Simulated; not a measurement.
**C2H5AlF2: trial inputs and their diagnosis**

3 inputs were typed for C2H5AlF2. Each is run as it stands; the log then has to tell whether the result can be used.

Computed with an electronic-structure code, Gaussian basis. Level: the settings change from run to run.

## 1. The molecule

An earlier PBE0-D4 in a triple-zeta def2 set relaxation fixed the geometry.

SMILES `[CH3][AlH][CH](F)F`, 10 atoms, charge 0, spin multiplicity 1.

Atoms are counted from 1 here; the program's logs count them from 0.

Bond lengths: C1–Al2 1.941 Å, C1–H6 1.095 Å, C1–H7 1.092 Å, C1–H8 1.095 Å, Al2–C3 2.019 Å, Al2–H9 1.588 Å, C3–F4 1.381 Å, C3–F5 1.382 Å, C3–H10 1.097 Å. Angles: Al2–C1–H6 110.9°, Al2–C1–H7 112.3°, Al2–C1–H8 110.8°, H6–C1–H7 108.1°, H6–C1–H8 106.4°, H7–C1–H8 108.1°, C1–Al2–C3 118.0°, C1–Al2–H9 123.9°, C3–Al2–H9 118.1°, Al2–C3–F4 109.0°, Al2–C3–F5 108.8°, Al2–C3–H10 119.6°, F4–C3–F5 106.5°, F4–C3–H10 106.1°, F5–C3–H10 106.1°.

## 2. Input 1

Input file in.yaml:

```yaml
crystal:
  periodic: [false, false, false]
  atoms:
    - {symbol: C, position_ang: [-1.149329, -0.976621, 0.786254]}
    - {symbol: Al, position_ang: [0.634075, -0.279121, 0.466767]}
    - {symbol: C, position_ang: [0.867935, 1.087571, -1.000540]}
    - {symbol: F, position_ang: [0.421787, 0.548175, -2.191189]}
    - {symbol: F, position_ang: [0.055188, 2.171963, -0.731838]}
    - {symbol: H, position_ang: [-1.169391, -2.065276, 0.671198]}
    - {symbol: H, position_ang: [-1.888936, -0.549808, 0.105648]}
    - {symbol: H, position_ang: [-1.471141, -0.767811, 1.811830]}
    - {symbol: H, position_ang: [1.918748, -0.717784, 1.291252]}
    - {symbol: H, position_ang: [1.864064, 1.497515, -1.206284]}
basis:
  gaussian: {orbitals: aug-cc-pVDZ}
total_charge: 1
magnetization: {spin_polarized: true, initial_magnetization: 1}
hamiltonian: {xc: {name: PBE}}
correlation: {method: rpa}
scf: {max_iter: 3}
```

Launch:

```console
dft run in.yaml --threads 4 --pin off --events-out ev --progress --plain --max-ram 10444MiB
```

Log:

```text
Error: invalid value for `basis.gaussian`: such a run doesn't read scf.max_iter; remove what it names
```

Run time: 0.05 s. Hardware: 4 threads of Arm Neoverse V1, shared host.

What is wrong: The program refused the input. The input holds a key that doesn't belong there. It also asks for charge 1 and multiplicity 2, another species or state than the molecule above. 

## 3. Input 2

Input file in.yaml:

```yaml
crystal:
  periodic: [false, false, false]
  atoms:
    - {symbol: C, position_ang: [-2.516452, -2.171455, 1.818076]}
    - {symbol: Al, position_ang: [1.401627, -0.562802, 0.961866]}
    - {symbol: C, position_ang: [1.904460, 2.468117, -2.206704]}
    - {symbol: F, position_ang: [1.017417, 1.240731, -4.809951]}
    - {symbol: F, position_ang: [0.082701, 4.768382, -1.691908]}
    - {symbol: H, position_ang: [-2.566836, -4.406934, 1.494145]}
    - {symbol: H, position_ang: [-4.115136, -1.287941, 0.195093]}
    - {symbol: H, position_ang: [-3.254955, -1.692110, 4.042352]}
    - {symbol: H, position_ang: [4.150363, -1.650003, 2.868649]}
    - {symbol: H, position_ang: [4.120967, 3.307149, -2.691984]}
basis:
  gaussian: {orbitals: pcseg-2}
total_charge: 1
magnetization: {spin_polarized: true, initial_magnetization: 1}
hamiltonian: {xc: {name: rPW86-PBE}, dispersion: d3bj}
accuracy: high
output: {forces: true}
```

Launched as before.

Log:

```text
Functional definition: rPW86-PBE
  name "rPW86-PBE"
  cite "Murray, Lee & Langreth, J. Chem. Theory Comput. 5, 2754 (2009) doi:10.1021/ct900365q"
  cite "Perdew, Burke & Ernzerhof, Phys. Rev. Lett. 77, 3865 (1996) doi:10.1103/PhysRevLett.77.3865"
  parent pbe
  exchange = rpw86_x
  correlation = pbe_c
3266 factors; integrals over basis functions are off by at most 7.0e-8 eV
mean field evaluation 1: about -14008.4992 eV, gradient 1.4e2 eV
mean field evaluation 2: about -11968.8684 eV, gradient 1.9e2 eV
mean field evaluation 4: about -13598.9014 eV, gradient 1.9e2 eV
mean field evaluation 8: about -14159.1021 eV, gradient 2.6e1 eV
mean field evaluation 16: about -14170.8023 eV, gradient 2.8e0 eV
mean field evaluation 32: about -14171.0945 eV, gradient 1.8e-2 eV
mean field evaluation 64: about -14151.9173 eV, gradient 5.8e1 eV
mean field evaluation 96: about -14171.2411 eV, gradient 1.2e-6 eV
mean field evaluation 128: about -14171.2418 eV, gradient 2.2e-8 eV
mean field evaluation 160: about -14146.3967 eV, gradient 3.7e1 eV
Error: SIGTERM received: run cancelled behind 178 evaluations of the mean field
```

Wall time 91 s (4 threads of Arm Neoverse V1, shared host).

**Diagnosis.** Time ran out. The geometry is stretched to more than twice its size. The shortest distance is 2.26 Å (C1–H6), against 1.09 Å in the relaxed molecule. It also asks for charge 1 and multiplicity 2, another species or state than the molecule above. Fix: use the relaxed coordinates, and set charge and spin to those of the species named.

## 4. Input 3

Input file in.yaml:

```yaml
crystal:
  periodic: [false, false, false]
  atoms:
    - {symbol: C, position_ang: [-1.149329, -0.976621, 0.786254]}
    - {symbol: Al, position_ang: [0.634075, -0.279121, 0.466767]}
    - {symbol: C, position_ang: [0.867935, 1.087571, -1.000540]}
    - {symbol: F, position_ang: [0.421787, 0.548175, -2.191189]}
    - {symbol: F, position_ang: [0.055188, 2.171963, -0.731838]}
    - {symbol: H, position_ang: [-1.169391, -2.065276, 0.671198]}
    - {symbol: H, position_ang: [-1.888936, -0.549808, 0.105648]}
    - {symbol: H, position_ang: [-1.471141, -0.767811, 1.811830]}
    - {symbol: H, position_ang: [1.918748, -0.717784, 1.291252]}
    - {symbol: H, position_ang: [1.864064, 1.497515, -1.206284]}
basis:
  gaussian: {orbitals: aug-cc-pVTZ}
total_charge: 4
hamiltonian: {xc: {name: wPBEh}}
```

Same command.

Log, cut to the lines that bear on the results:

```text
Functional definition: wPBEh
  name "wPBEh"
  cite "Heyd, Scuseria & Ernzerhof, J. Chem. Phys. 118, 8207 (2003) doi:10.1063/1.1564060"
  cite "Krukau, Vydrov, Izmaylov & Scuseria, J. Chem. Phys. 125, 224106 (2006) doi:10.1063/1.2404663"
  cite "Heyd & Scuseria, J. Chem. Phys. 120, 7274 (2004) doi:10.1063/1.1668634"
  cite "Ernzerhof & Perdew, J. Chem. Phys. 109, 3313 (1998) doi:10.1063/1.476928"
  cite "Perdew, Burke & Ernzerhof, Phys. Rev. Lett. 77, 3865 (1996) doi:10.1103/PhysRevLett.77.3865"
  parent pbe
[...]
1491 factors; their error is unknown
156 factors; integrals over basis functions are off by at most 2.1e-6 eV
[...]
mean field -14099.75376380 eV, -518.1563936631 hartree, gradient 4.7e-5 eV, S^2 0.000000; 0 other end points of the search recorded, 0 dependent functions left out
reference -14099.75380353 eV, -518.1563951233 hartree; 22, 22 occupied and 327, 327 virtual orbitals, 1491 factors
Total energy: -14099.75380353 eV, -518.1563951233 hartree
```

It took 7 s on 4 threads of Arm Neoverse V1, shared host; peak memory 0.89 GiB.

Diagnosis: The run converged, but a converged run isn't a right one. The charge is far from anything that the molecule holds. It asks for charge +4; the species has 0. Its energy belongs to another ion. Fix: type the charge that the molecule really has.

## 5. How the tries ended

| input | level | ended | cause | time |
| --- | --- | --- | --- | --- |
| 1 | RPA/aug-cc-pVDZ | refused | the input holds a key that doesn't belong there | 0.05 s |
| 2 | rPW86-PBE/pcseg-2 | timeout | the geometry is stretched to more than twice its size | 91 s |
| 3 | wPBEh/aug-cc-pVTZ | converged | the charge is far from anything that the molecule holds | 7 s |

1 refused, 1 timeout, 1 converged. A refusal costs next to no computing time. The dangerous case is the input that converges on a wrong geometry, charge, spin, basis or grid: often only a look at the input shows it.
